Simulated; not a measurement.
# SiTe4H: a trial structure relaxed, part 3 of 4

Aim: relax a trial structure of SiTe4H and see where it ends.

DFT PBE, scalar-relativistic, plane waves, PAW. Earlier steps stand in the parts before.

## Step 4: Coarse relaxation, continued

The end of the coarse run is made exact in the group found at a tolerance of 0.06 Å and reduced to its primitive cell.

File input.yaml:

```yaml
crystal:
  lattice:
    - [5.3077726226, 0.0, 0.0]
    - [-2.6538863113, 4.5966659287, 0.0]
    - [0.0, 0.0, 6.2773172445]
  atoms:
    - { symbol: Si, position: [0.0, 0.0, 0.5] }
    - { symbol: Te, position: [0.3333333333, 0.6666666667, 0.7419248895] }
    - { symbol: Te, position: [0.3333333333, 0.6666666667, 0.2580751105] }
    - { symbol: Te, position: [0.6666666667, 0.3333333333, 0.7419248895] }
    - { symbol: Te, position: [0.6666666667, 0.3333333333, 0.2580751105] }
    - { symbol: H, position: [0.0, 0.0, 0.0] }
basis:
  ecutwfc: 420
kpoints:
  mp_grid: { grid: [6, 6, 4] }
hamiltonian:
  xc: pbe
scf:
  occupations: { method: gaussian, width: 0.1 }
  lower_state_search: "off"
output:
  forces: true
  stress: true
  eigenvalues: true
relax:
  adjacent_minimum: "off"
  f_tol: 0.04
  max_steps: 70
  cell: { stress_tol: 0.4 }
```

Command:

```
$ dft run input.yaml --threads 1 --pin off --max-ram 2560MiB --backend cpu --events-out ev --progress --plain --runs-dir out
```

Standard output (excerpt; [...] marks lines left out):

```text
[...]
relax step   3: F+E_penalty+E_count = -28567.03249910 eV  Δ(F+E_penalty+E_count) = -3.852e-4 eV  max|allowed force component| = 2.558e-2 eV/Å  Δτ_max = 0.0000 Å  P = -0.007 GPa  Ω = 154.932 Å³  stress off target by 4.47e-2 GPa  SCF on the basis re-selected at this cell (its energy is not [...]
SCF converged after 5 iterations
Free energy (F): -28567.032499 eV
[...]
E sigma→0 (E₀):  -28567.021818 eV
[...]
    - { symbol: Te, position: [0.33333333333333326, 0.6666666666666665, 0.7384870767986631] }
    - { symbol: Te, position: [0.33333333333333326, 0.6666666666666665, 0.26151292320133684] }
    - { symbol: Te, position: [0.6666666666666666, 0.33333333333333326, 0.7384870767986631] }
    - { symbol: Te, position: [0.6666666666666666, 0.33333333333333326, 0.26151292320133684] }
    - { symbol: H, position: [-8.00628005371402e-36, -2.909611816514176e-36, 0.0] }
```

It took 37 s on 1 thread of Intel Xeon at 2.70GHz, shared host; peak memory 0.47 GiB.

## Step 5: Final relaxation

The end of the coarse run is made exact in the group found at a tolerance of 0.06 Å and reduced to its primitive cell.

File input.yaml:

```yaml
crystal:
  lattice:
    - [5.3516040001, 0.0, 0.0]
    - [-2.675802, 4.6346250151, 0.0]
    - [0.0, 0.0, 6.2465661773]
  atoms:
    - { symbol: Si, position: [0.0, 0.0, 0.5] }
    - { symbol: Te, position: [0.3333333333, 0.6666666667, 0.7384870768] }
    - { symbol: Te, position: [0.3333333333, 0.6666666667, 0.2615129232] }
    - { symbol: Te, position: [0.6666666667, 0.3333333333, 0.7384870768] }
    - { symbol: Te, position: [0.6666666667, 0.3333333333, 0.2615129232] }
    - { symbol: H, position: [0.0, 0.0, 0.0] }
basis:
  ecutwfc: 420
kpoints:
  mp_grid: { grid: [12, 12, 6] }
hamiltonian:
  xc: pbe
scf:
  occupations: { method: gaussian, width: 0.1 }
output:
  forces: true
  stress: true
  eigenvalues: true
relax:
  adjacent_minimum: "off"
  f_tol: 0.01
  max_steps: 80
  cell: { stress_tol: 0.05 }
```

Command:

```
$ dft run input.yaml --threads 1 --pin off --max-ram 2560MiB --backend cpu --events-out ev --progress --plain --runs-dir out
```

Standard output:

```text
Warning: RAYON_NUM_THREADS=1 ignored (pool sized by the plan → 1); use --threads N
[... 10 set-up lines as earlier in the session ...]
Crystal: 6 atoms, lattice volume = 154.932 Å³
Basis set: ecut = 420 eV, 3015 PW (Γ), exchange–correlation on 72×72×90 points (8 copies of the dense FFT grid, shifted against one another)
Bands: 42, of which v1, the nominal top of the filled ones, is band 35 counted from 1 (34 counted from 0)
[... 1 set-up line as earlier in the session ...]
Space group: P6/mmm (ITA 191), of the structure as read, at distance tolerance 5.4e-5 Å
k-points: 76 of 864
[... 10 set-up lines as earlier in the session ...]
SCF iter   1: F=—  HF=-28567.018952 eV  |F-HF|=—  |Δ(HF+E_count)|=         —  Δρ=3.22e-3  dr2=4.11e-2  ethr=1.77e-3  ⟨swp⟩=8.9  Hψ=13960  notcnv=0
preconditioner: auto → Kerker (q_TF=auto, 2.384 Å⁻¹)  [metal: Δε(μ)=0.009 eV  Ē_g=7.542 eV  σ=0.100 eV  W_gap=0.05  n_scr=28 (ndim 8)  ℏωp=16.1 eV  f_vac=0.000  D(μ)=4.81/eV (n_scr^D=28)]
SCF iter   2: F=—  HF=-28567.011872 eV  |F-HF|=—  |Δ(HF+E_count)|=   7.08e-3  Δρ=1.63e-3  dr2=1.07e-2  ethr=5.96e-5  ⟨swp⟩=2.0  Hψ=4524  notcnv=0
SCF iter   3: F=—  HF=-28567.011217 eV  |F-HF|=—  |Δ(HF+E_count)|=   6.56e-4  Δρ=4.67e-4  dr2=6.28e-4  ethr=1.54e-5  ⟨swp⟩=2.0  Hψ=3482  notcnv=0
SCF iter   4: F=—  HF=-28567.011188 eV  |F-HF|=—  |Δ(HF+E_count)|=   2.91e-5  Δρ=1.74e-4  dr2=1.32e-4  ethr=9.10e-7  ⟨swp⟩=2.1  Hψ=4263  notcnv=0
SCF iter   5: F=—  HF=-28567.011187 eV  |F-HF|=—  |Δ(HF+E_count)|=   1.39e-7  Δρ=6.82e-5  dr2=1.64e-5  ethr=1.92e-7  ⟨swp⟩=2.0  Hψ=3645  notcnv=0
SCF iter   6: F=—  HF=-28567.011190 eV  |F-HF|=—  |Δ(HF+E_count)|=   3.08e-6  Δρ=3.10e-5  dr2=2.44e-6  ethr=2.38e-8  ⟨swp⟩=3.0  Hψ=5953  notcnv=0
SCF iter   7: F=—  HF=-28567.011190 eV  |F-HF|=—  |Δ(HF+E_count)|=   1.00e-7  Δρ=1.04e-5  dr2=2.28e-7  ethr=3.54e-9  ⟨swp⟩=3.0  Hψ=5802  notcnv=0
SCF iter   8: F=-28567.011190 eV  HF=-28567.011190 eV  |F-HF|=4.51e-10  |Δ(HF+E_count)|=   1.22e-7  Δρ=2.01e-6  dr2=1.28e-8  ethr=1.45e-10  ⟨swp⟩=10.1  Hψ=13121  notcnv=0
SCF 1 converged in 8 iterations: F = -28567.011190 eV  dr2 = 1.28e-8
relax step   1: F+E_penalty+E_count = -28567.01119047 eV  Δ(F+E_penalty+E_count) = +0.000e0 eV  max|allowed force component| = 3.200e-2 eV/Å  Δτ_max = 0.0000 Å  P = +0.031 GPa  Ω = 154.932 Å³  (8 SCF iters, dr2 threshold 1.00e-7 eV, accepted)
Crystal: 6 atoms, lattice volume = 154.589 Å³
Basis set: ecut = 420 eV, 3003 PW (Γ), exchange–correlation on 72×72×90 points (8 copies of the dense FFT grid, shifted against one another)
[... 2 set-up lines as earlier in the session ...]
iter 1 solved again at ethr=1.55e-5 eV; its pass at ethr=3.10e-3 eV (dr2=1.07e-2 eV) is discarded
SCF iter   1: F=—  HF=-28567.034701 eV  |F-HF|=—  |Δ(HF+E_count)|=         —  Δρ=1.49e-3  dr2=1.07e-2  ethr=1.55e-5  ⟨swp⟩=2.1  Hψ=16684  notcnv=0
preconditioner: auto → Kerker (q_TF=auto, 2.385 Å⁻¹)  [metal: Δε(μ)=0.038 eV  Ē_g=7.574 eV  σ=0.100 eV  W_gap=0.21  n_scr=28 (ndim 8)  ℏωp=16.1 eV  f_vac=0.000  D(μ)=4.32/eV (n_scr^D=22)]
SCF iter   2: F=—  HF=-28567.033139 eV  |F-HF|=—  |Δ(HF+E_count)|=   1.56e-3  Δρ=7.28e-4  dr2=2.49e-3  ethr=1.55e-5  ⟨swp⟩=1.0  Hψ=3192  notcnv=0
SCF iter   3: F=—  HF=-28567.032796 eV  |F-HF|=—  |Δ(HF+E_count)|=   3.43e-4  Δρ=1.76e-4  dr2=1.03e-4  ethr=3.61e-6  ⟨swp⟩=2.0  Hψ=3959  notcnv=0
SCF iter   4: F=—  HF=-28567.032818 eV  |F-HF|=—  |Δ(HF+E_count)|=   2.21e-5  Δρ=8.73e-5  dr2=1.88e-5  ethr=1.49e-7  ⟨swp⟩=2.0  Hψ=3424  notcnv=0
SCF iter   5: F=—  HF=-28567.032826 eV  |F-HF|=—  |Δ(HF+E_count)|=   7.84e-6  Δρ=2.07e-5  dr2=2.51e-6  ethr=2.72e-8  ⟨swp⟩=2.0  Hψ=4038  notcnv=0
SCF iter   6: F=-28567.032827 eV  HF=-28567.032827 eV  |F-HF|=5.91e-8  |Δ(HF+E_count)|=   3.26e-7  Δρ=7.32e-6  dr2=1.87e-7  ethr=8.70e-10  ⟨swp⟩=7.1  Hψ=13158  notcnv=0
SCF 2 converged in 6 iterations: F = -28567.032827 eV  dr2 = 1.87e-7
relax step   2: F+E_penalty+E_count = -28567.03282659 eV  Δ(F+E_penalty+E_count) = -2.164e-2 eV  max|allowed force component| = 3.616e-2 eV/Å  Δτ_max = 0.0139 Å  P = +0.168 GPa  Ω = 154.589 Å³  energy of the carried Pulay correction = +7.643e-5 eV  (6 SCF iters, dr2 threshold 6.00e-7 eV, accepted)
Crystal: 6 atoms, lattice volume = 155.675 Å³
Basis set: ecut = 420 eV, 3027 PW (Γ), exchange–correlation on 72×72×90 points (8 copies of the dense FFT grid, shifted against one another)
iter 1 solved again at ethr=1.95e-6 eV; its pass at ethr=3.10e-3 eV (dr2=1.34e-3 eV) is discarded
SCF iter   1: F=—  HF=-28567.034242 eV  |F-HF|=—  |Δ(HF+E_count)|=         —  Δρ=5.41e-4  dr2=1.27e-3  ethr=1.95e-6  ⟨swp⟩=2.8  Hψ=15838  notcnv=0
preconditioner: auto → Kerker (q_TF=auto, 2.382 Å⁻¹)  [metal: Δε(μ)=0.026 eV  Ē_g=7.551 eV  σ=0.100 eV  W_gap=0.14  n_scr=28 (ndim 8)  ℏωp=16.0 eV  f_vac=0.000  D(μ)=3.74/eV (n_scr^D=22)]
SCF iter   2: F=—  HF=-28567.034055 eV  |F-HF|=—  |Δ(HF+E_count)|=   1.86e-4  Δρ=2.81e-4  dr2=3.00e-4  ethr=1.84e-6  ⟨swp⟩=1.1  Hψ=3196  notcnv=0
SCF iter   3: F=—  HF=-28567.034007 eV  |F-HF|=—  |Δ(HF+E_count)|=   4.82e-5  Δρ=6.37e-5  dr2=8.90e-6  ethr=4.35e-7  ⟨swp⟩=2.0  Hψ=3556  notcnv=0
SCF iter   4: F=—  HF=-28567.034025 eV  |F-HF|=—  |Δ(HF+E_count)|=   1.78e-5  Δρ=2.23e-5  dr2=7.58e-7  ethr=1.29e-8  ⟨swp⟩=2.0  Hψ=4065  notcnv=0
SCF iter   5: F=-28567.034025 eV  HF=-28567.034025 eV  |F-HF|=7.93e-10  |Δ(HF+E_count)|=   2.78e-7  Δρ=5.32e-6  dr2=6.44e-8  ethr=2.64e-10  ⟨swp⟩=7.1  Hψ=13401  notcnv=0
SCF 3 converged in 5 iterations: F = -28567.034025 eV  dr2 = 6.44e-8
relax step   3: F+E_penalty+E_count = -28567.03402525 eV  Δ(F+E_penalty+E_count) = -1.199e-3 eV  max|allowed force component| = 1.099e-4 eV/Å  Δτ_max = 0.0088 Å  P = -0.041 GPa  Ω = 155.675 Å³  energy of the carried Pulay correction = -1.655e-4 eV  (5 SCF iters, dr2 threshold 1.82e-7 eV, accepted)
Crystal: 6 atoms, lattice volume = 155.492 Å³
iter 1 solved again at ethr=1.69e-7 eV; its pass at ethr=3.10e-3 eV (dr2=1.17e-4 eV) is discarded
SCF iter   1: F=—  HF=-28567.034171 eV  |F-HF|=—  |Δ(HF+E_count)|=         —  Δρ=1.41e-4  dr2=1.13e-4  ethr=1.69e-7  ⟨swp⟩=2.7  Hψ=15317  notcnv=0
preconditioner: auto → Kerker (q_TF=auto, 2.383 Å⁻¹)  [metal: Δε(μ)=0.027 eV  Ē_g=7.551 eV  σ=0.100 eV  W_gap=0.15  n_scr=28 (ndim 8)  ℏωp=16.0 eV  f_vac=0.000  D(μ)=3.87/eV (n_scr^D=22)]
SCF iter   2: F=—  HF=-28567.034158 eV  |F-HF|=—  |Δ(HF+E_count)|=   1.31e-5  Δρ=6.32e-5  dr2=2.44e-5  ethr=1.63e-7  ⟨swp⟩=1.1  Hψ=3198  notcnv=0
SCF iter   3: F=—  HF=-28567.034163 eV  |F-HF|=—  |Δ(HF+E_count)|=   4.71e-6  Δρ=1.49e-5  dr2=8.87e-7  ethr=3.54e-8  ⟨swp⟩=2.0  Hψ=3526  notcnv=0
SCF iter   4: F=—  HF=-28567.034164 eV  |F-HF|=—  |Δ(HF+E_count)|=   1.31e-6  Δρ=5.87e-6  dr2=5.27e-8  ethr=1.29e-9  ⟨swp⟩=2.0  Hψ=4053  notcnv=0
SCF iter   5: F=-28567.034164 eV  HF=-28567.034164 eV  |F-HF|=3.13e-10  |Δ(HF+E_count)|=   2.61e-8  Δρ=1.36e-6  dr2=4.98e-9  ethr=2.78e-11  ⟨swp⟩=6.3  Hψ=12543  notcnv=0
SCF 4 converged in 5 iterations: F = -28567.034164 eV  dr2 = 4.98e-9
relax step   4: F+E_penalty+E_count = -28567.03416414 eV  Δ(F+E_penalty+E_count) = -1.389e-4 eV  max|allowed force component| = 2.240e-4 eV/Å  Δτ_max = 0.0001 Å  P = -0.003 GPa  Ω = 155.492 Å³  energy of the carried Pulay correction = -1.248e-4 eV  (5 SCF iters, dr2 threshold 1.92e-8 eV, accepted)
Basis set: ecut = 420 eV, 3027 PW (Γ), exchange–correlation on 80×80×90 points (8 copies of the dense FFT grid, shifted against one another)
Initial wavefunctions: pseudopotential atomic-orbital guess (no wavefunctions were taken with the density)
iter 1 solved again at ethr=3.77e-7 eV; its pass at ethr=3.10e-3 eV (dr2=2.60e-4 eV) is discarded
SCF iter   1: F=—  HF=-28567.034038 eV  |F-HF|=—  |Δ(HF+E_count)|=         —  Δρ=1.27e-4  dr2=6.09e-7  ethr=3.77e-7  ⟨swp⟩=3.6  Hψ=21740  notcnv=0
preconditioner: auto → Kerker (q_TF=auto, 2.383 Å⁻¹)  [metal: Δε(μ)=0.028 eV  Ē_g=7.552 eV  σ=0.100 eV  W_gap=0.15  n_scr=28 (ndim 8)  ℏωp=16.0 eV  f_vac=0.000  D(μ)=3.87/eV (n_scr^D=22)]
SCF iter   2: F=—  HF=-28567.034243 eV  |F-HF|=—  |Δ(HF+E_count)|=   2.05e-4  Δρ=6.42e-5  dr2=1.57e-7  ethr=8.82e-10  ⟨swp⟩=2.2  Hψ=5684  notcnv=0
SCF iter   3: F=—  HF=-28567.034306 eV  |F-HF|=—  |Δ(HF+E_count)|=   6.37e-5  Δρ=2.21e-6  dr2=4.28e-9  ethr=2.28e-10  ⟨swp⟩=2.0  Hψ=3952  notcnv=0
SCF iter   4: F=—  HF=-28567.034306 eV  |F-HF|=—  |Δ(HF+E_count)|=   4.50e-8  Δρ=4.56e-7  dr2=3.44e-10  ethr=6.20e-12  ⟨swp⟩=2.2  Hψ=4499  notcnv=0
SCF iter   5: F=—  HF=-28567.034306 eV  |F-HF|=—  |Δ(HF+E_count)|=  6.98e-10  Δρ=1.52e-7  dr2=6.21e-11  ethr=1.00e-12  ⟨swp⟩=6.9  Hψ=13808  notcnv=0
SCF iter   6: F=-28567.034306 eV  HF=-28567.034306 eV  |F-HF|=2.18e-11  |Δ(HF+E_count)|=  2.18e-11  Δρ=7.44e-8  dr2=8.49e-12  ethr=1.00e-12  ⟨swp⟩=4.0  Hψ=9904  notcnv=0
SCF 5 converged in 6 iterations: F = -28567.034306 eV  dr2 = 8.49e-12
relax step   5: F+E_penalty+E_count = -28567.03430646 eV  Δ(F+E_penalty+E_count) = -1.423e-4 eV  max|allowed force component| = 1.303e-4 eV/Å  Δτ_max = 0.0000 Å  P = -0.003 GPa  Ω = 155.492 Å³  stress off target by 2.17e-2 GPa  SCF on the basis re-selected at this cell (its energy is not comparable with the rows above)  (6 SCF iters)
basis re-selected at this cell: Δ(F+E_penalty+E_count) = -1.423e-4 eV, ΔP = -0.000 GPa vs the last step (what re-selecting the basis moved, of the pressure what is left beyond the Pulay correction that the steps carried, after the strain that the cell walked since its last selection, with what the two solves' SCF thresholds leave and, on support functions, any second-order correction that the steps lacked; it is no measure of the basis error at this ecutwfc). The dense FFT grid was sized anew with the basis: this SCF ran on 40×40×45 points, the steps before it on 36×36×45, so part of this shift can come from that change (see relax.cell in the input reference). This SCF's stress stands 2.17e-2 GPa from its target on what of the cell is left free (relax.cell.stress_tol is 5.00e-2 GPa) and its largest allowed force component is 1.30e-4 eV/Å (relax.f_tol is 1.00e-2 eV/Å): within both
SCF converged after 6 iterations
Free energy (F): -28567.034306 eV
Harris-Foulkes:  -28567.034306 eV  (|F-HF|=2.18e-11)
Internal energy: -28567.014963 eV  (E = F + TS)
E sigma→0 (E₀):  -28567.024635 eV
Entropy (-TS):   -0.019343 eV (-3.224 meV/atom)
Fermi energy:    8.692235 eV
--- Per-component energies (eV) ---
  E_band       = -1058.520935
  E_kinetic    = 766.020826
  E_local      = -5607.272997  (includes V_loc(G=0)·N_el)
  E_nonlocal   = -1215.119877
  E_hartree    = 3492.683766
  E_xc         = -557.554907
  E_vxc        = -469.571628  (∫ρ·V_xc dr)
  E_paw        = -19158.929877  (= ΣΔE_a)
  E_vpaw       = -1517.943185  (= ΣTr[D̂ρ^β])
  E_aug_tail   = -0.001643  (compensation charges beyond the density's cutoff)
  E_ewald      = -6286.840255
  E_smearing   = -0.019343  (= −TS)
  E_closure    = 0.000000  (closes the sum)
  Σ components = -28567.034306   (vs F -28567.034306, Δ=0.00e0)
--- Forces (eV/Å), atoms counted from 1 ---
  atom   1  Si     0.00000000     0.00000000     0.00000000
  atom   2  Te     0.00000000     0.00000000    -0.00013029
  atom   3  Te     0.00000000     0.00000000     0.00013029
  atom   4  Te    -0.00000000    -0.00000000    -0.00013029
  atom   5  Te    -0.00000000     0.00000000     0.00013029
  atom   6  H      0.00000000     0.00000000     0.00000000
  max |Σ_I F_I| component: 3.47e-18 eV/Å
--- Stress (GPa, compression-positive) ---
        0.006067      -0.000000       0.000000
       -0.000000       0.006067       0.000000
        0.000000       0.000000      -0.021730
  P = ⅓ Tr σ = -0.0032 GPa (-0.032 kbar)
--- Band table (eV; the first three rows and the last of 76) ---
  k-point 0: bands = ["-28.8561", "-28.8266", "-28.8031", "-28.8031", "-28.7877", "-28.7877", "-28.7800", "-28.7800", "-28.7771", "-28.7771", "-28.7717", "-28.7717", "-28.7586", "-28.7586", "-28.7520", "-28.7520", "-28.7493", "-28.7493", "-28.7492", "-28.7176", "-5.2253", "-2.8297", "-2.1305", "0.3470", "1.5482", "3.3761", "3.8337", "3.8337", "4.9556", "5.7988", "5.7988", "5.8591", "5.8591", "8.2801", "8.9531", "9.0420", "9.0420", "11.0388", "11.1264", "11.1264", "12.3118", "12.3118"]
  k-point 1: bands = ["-28.8504", "-28.8208", "-28.8015", "-28.8015", "-28.7862", "-28.7862", "-28.7798", "-28.7798", "-28.7773", "-28.7773", "-28.7733", "-28.7733", "-28.7601", "-28.7601", "-28.7549", "-28.7518", "-28.7518", "-28.7495", "-28.7495", "-28.7235", "-5.1380", "-3.0816", "-2.0394", "0.0662", "1.8286", "3.5942", "3.9176", "3.9176", "5.4744", "5.6237", "5.6237", "5.9132", "5.9132", "7.8027", "8.7663", "8.7663", "9.2136", "10.3353", "11.4300", "11.4300", "12.3437", "12.6917"]
  k-point 2: bands = ["-28.8362", "-28.8064", "-28.7976", "-28.7976", "-28.7826", "-28.7826", "-28.7795", "-28.7795", "-28.7776", "-28.7776", "-28.7772", "-28.7772", "-28.7691", "-28.7637", "-28.7637", "-28.7515", "-28.7515", "-28.7498", "-28.7498", "-28.7380", "-4.9001", "-3.5962", "-1.7863", "-0.4979", "2.2396", "4.1466", "4.1466", "4.4250", "5.2282", "5.2282", "6.0377", "6.0377", "6.7446", "7.3193", "7.7566", "8.3166", "8.3166", "10.5516", "10.7450", "11.9233", "11.9233", "13.7005"]
  k-point 75: bands = ["-28.8167", "-28.8167", "-28.7964", "-28.7945", "-28.7932", "-28.7875", "-28.7875", "-28.7814", "-28.7811", "-28.7811", "-28.7787", "-28.7731", "-28.7731", "-28.7649", "-28.7597", "-28.7597", "-28.7466", "-28.7466", "-28.7356", "-28.7345", "-3.4068", "-3.4068", "-2.7053", "-2.7053", "0.8887", "3.4963", "5.3409", "6.0572", "6.0572", "6.4038", "6.4038", "7.1176", "7.1176", "7.6369", "7.6369", "7.8859", "10.2291", "10.5208", "11.0450", "11.0450", "11.0859", "13.3588"]
--- Relaxed structure (4 steps of the walk, 4 accepted, 1 SCFs on fresh bases) ---
  F+E_penalty+E_count = -28567.03430646 eV   max|allowed force component| = 1.303e-4 eV/Å   (the final SCF, on the basis selected at the relaxed cell)
  cell:  # Å, volume = 155.4920 Å³
    - [5.4157207925518005, -2.9213322945676536e-11, -1.3992799894188235e-34]
    - [-2.707860396250601, 4.690151786168061, 6.650167941930434e-35]
    - [5.039851154180081e-34, -1.4932892308681722e-34, 6.121597805500543]
  atoms:
    - { symbol: Si, position: [-1.3276489204662406e-35, -2.5178440527772367e-35, 0.49999999999999994] }
    - { symbol: Te, position: [0.3333333333333333, 0.6666666666666665, 0.7393237938073693] }
    - { symbol: Te, position: [0.3333333333333333, 0.6666666666666665, 0.2606762061926306] }
    - { symbol: Te, position: [0.6666666666666666, 0.33333333333333326, 0.7393237938073693] }
    - { symbol: Te, position: [0.6666666666666666, 0.33333333333333326, 0.2606762061926306] }
    - { symbol: H, position: [8.670831689418295e-35, 3.7587299470243006e-35, 3.6159939107338967e-22] }
```

Wall time 2.9 min (1 thread of Intel Xeon at 2.70GHz, shared host); peak memory 0.66 GiB.

The steps of the relaxation:

```
step  energy from step 1 (eV/cell)  largest force component (eV/Å)  pressure (GPa)  volume (Å³)
   1                        0.0000                          0.0320            0.03       154.93
   2                       -0.0216                          0.0362            0.17       154.59
   3                       -0.0228                          0.0001           -0.04       155.67
   4                       -0.0230                          0.0002            0.00       155.49
   5                       -0.0231                          0.0001            0.00       155.49
```

Step 1 is the start. Step 5 repeats the geometry before it on a plane-wave basis chosen anew for that cell, so its energy need not be comparable with the rows above.

|  | before | after | change |
| --- | --- | --- | --- |
| a (Å) | 5.352 | 5.416 | +1.2 % |
| b (Å) | 5.352 | 5.416 | +1.2 % |
| c (Å) | 6.247 | 6.122 | -2.0 % |
| volume (Å³/atom) | 25.82 | 25.92 | +0.4 % |
| shortest distance (Å) | 2.979 | 2.930 | -1.7 % |
| space group (0.01 Å) | P6/mmm | P6/mmm | same |

Forces and stress were held to the start's 24 operations: a distortion of lower symmetry was not tested.

## Step 6: Variant: ecutwfc 14.7 Ry, dr2_threshold 1.0e-08

File input.yaml:

```yaml
crystal:
  lattice:
    - [5.4157207926, 0.0, 0.0]
    - [-2.7078603963, 4.6901517862, 0.0]
    - [0.0, 0.0, 6.1215978055]
  atoms:
    - { symbol: Si, position: [0.0, 0.0, 0.5] }
    - { symbol: Te, position: [0.3333333333, 0.6666666667, 0.7393237938] }
    - { symbol: Te, position: [0.3333333333, 0.6666666667, 0.2606762062] }
    - { symbol: Te, position: [0.6666666667, 0.3333333333, 0.7393237938] }
    - { symbol: Te, position: [0.6666666667, 0.3333333333, 0.2606762062] }
    - { symbol: H, position: [0.0, 0.0, 0.0] }
basis:
  ecutwfc: "14.7 Ry"
kpoints:
  mp_grid: { grid: [12, 12, 6] }
hamiltonian:
  xc: pbe
scf:
  occupations: { method: gaussian, width: 0.1 }
  convergence: { dr2_threshold: 1.0e-08 }
output:
  forces: true
  eigenvalues: true
  stress: true
```

Command:

```
$ dft run input.yaml --threads 1 --pin off --max-ram 2560MiB --backend cpu --events-out ev --progress --plain --runs-dir out
```

Standard output (excerpt; [...] marks lines left out):

```text
Warning: basis.ecutwfc = 200.00368890801178 eV is below the records' recommended 420 eV, and the density's cutoff is lower with it unless basis.ecutrho_ratio is high enough to keep the records' density cutoff: compare with a run at a higher cutoff
Warning: output.stress: scf.convergence.dr2_threshold = 1e-8 eV is looser than the 6e-10 eV advised for a printed stress (1e-10 eV for each atom of the cell: 6). What an SCF threshold leaves in a stress goes as its square root, and in the free energy as the threshold itself, and one [...]
Warning: RAYON_NUM_THREADS=1 ignored (pool sized by the plan → 1); use --threads N
[...]
[... 1 set-up line as earlier in the session ...]
[...]
Free energy (F): -28536.668321 eV
[...]
E sigma→0 (E₀):  -28536.658168 eV
Entropy (-TS):   -0.020304 eV (-3.384 meV/atom)
Fermi energy:    8.646605 eV
[...]
--- Forces (eV/Å), atoms counted from 1 ---
  atom   1  Si     0.00000000    -0.00000000     0.00000000
  atom   2  Te    -0.00000000     0.00000000    -0.36422785
  atom   3  Te    -0.00000000     0.00000000     0.36422785
  atom   4  Te     0.00000000    -0.00000000    -0.36422785
  atom   5  Te     0.00000000    -0.00000000     0.36422785
  atom   6  H     -0.00000000     0.00000000     0.00000000
[...]
--- Stress (GPa, compression-positive) ---
        0.546012       0.000000       0.000000
        0.000000       0.546012       0.000000
        0.000000       0.000000      -1.602386
  P = ⅓ Tr σ = -0.1701 GPa (-1.701 kbar)
--- Band table (eV; the first three rows and the last of 76) ---
[...]
```

Run time: 11 s. Hardware: 1 thread of Intel Xeon at 2.70GHz, shared host; peak memory 0.42 GiB.

```
    run     ending  energy change  pressure (GPa)  gap (eV)  force (eV/Å)  cycles     time
 step 5  converged              0             0.0      0.00          0.00       -  2.9 min
variant  converged  +5.06 eV/atom            -0.2      0.00          0.36       9     11 s
```

Changing the cutoff and convergence setting moves the energy by +5.06 eV/atom, and the largest force goes from 0.00 to 0.36 eV/Å. The lower cutoff gives the higher energy: the smaller basis describes the state less well. The log warns that the cutoff is under what these potentials recommend, so the shift is basis error. These settings are too coarse to quote as the system's properties.

[end of part 3 of 4]
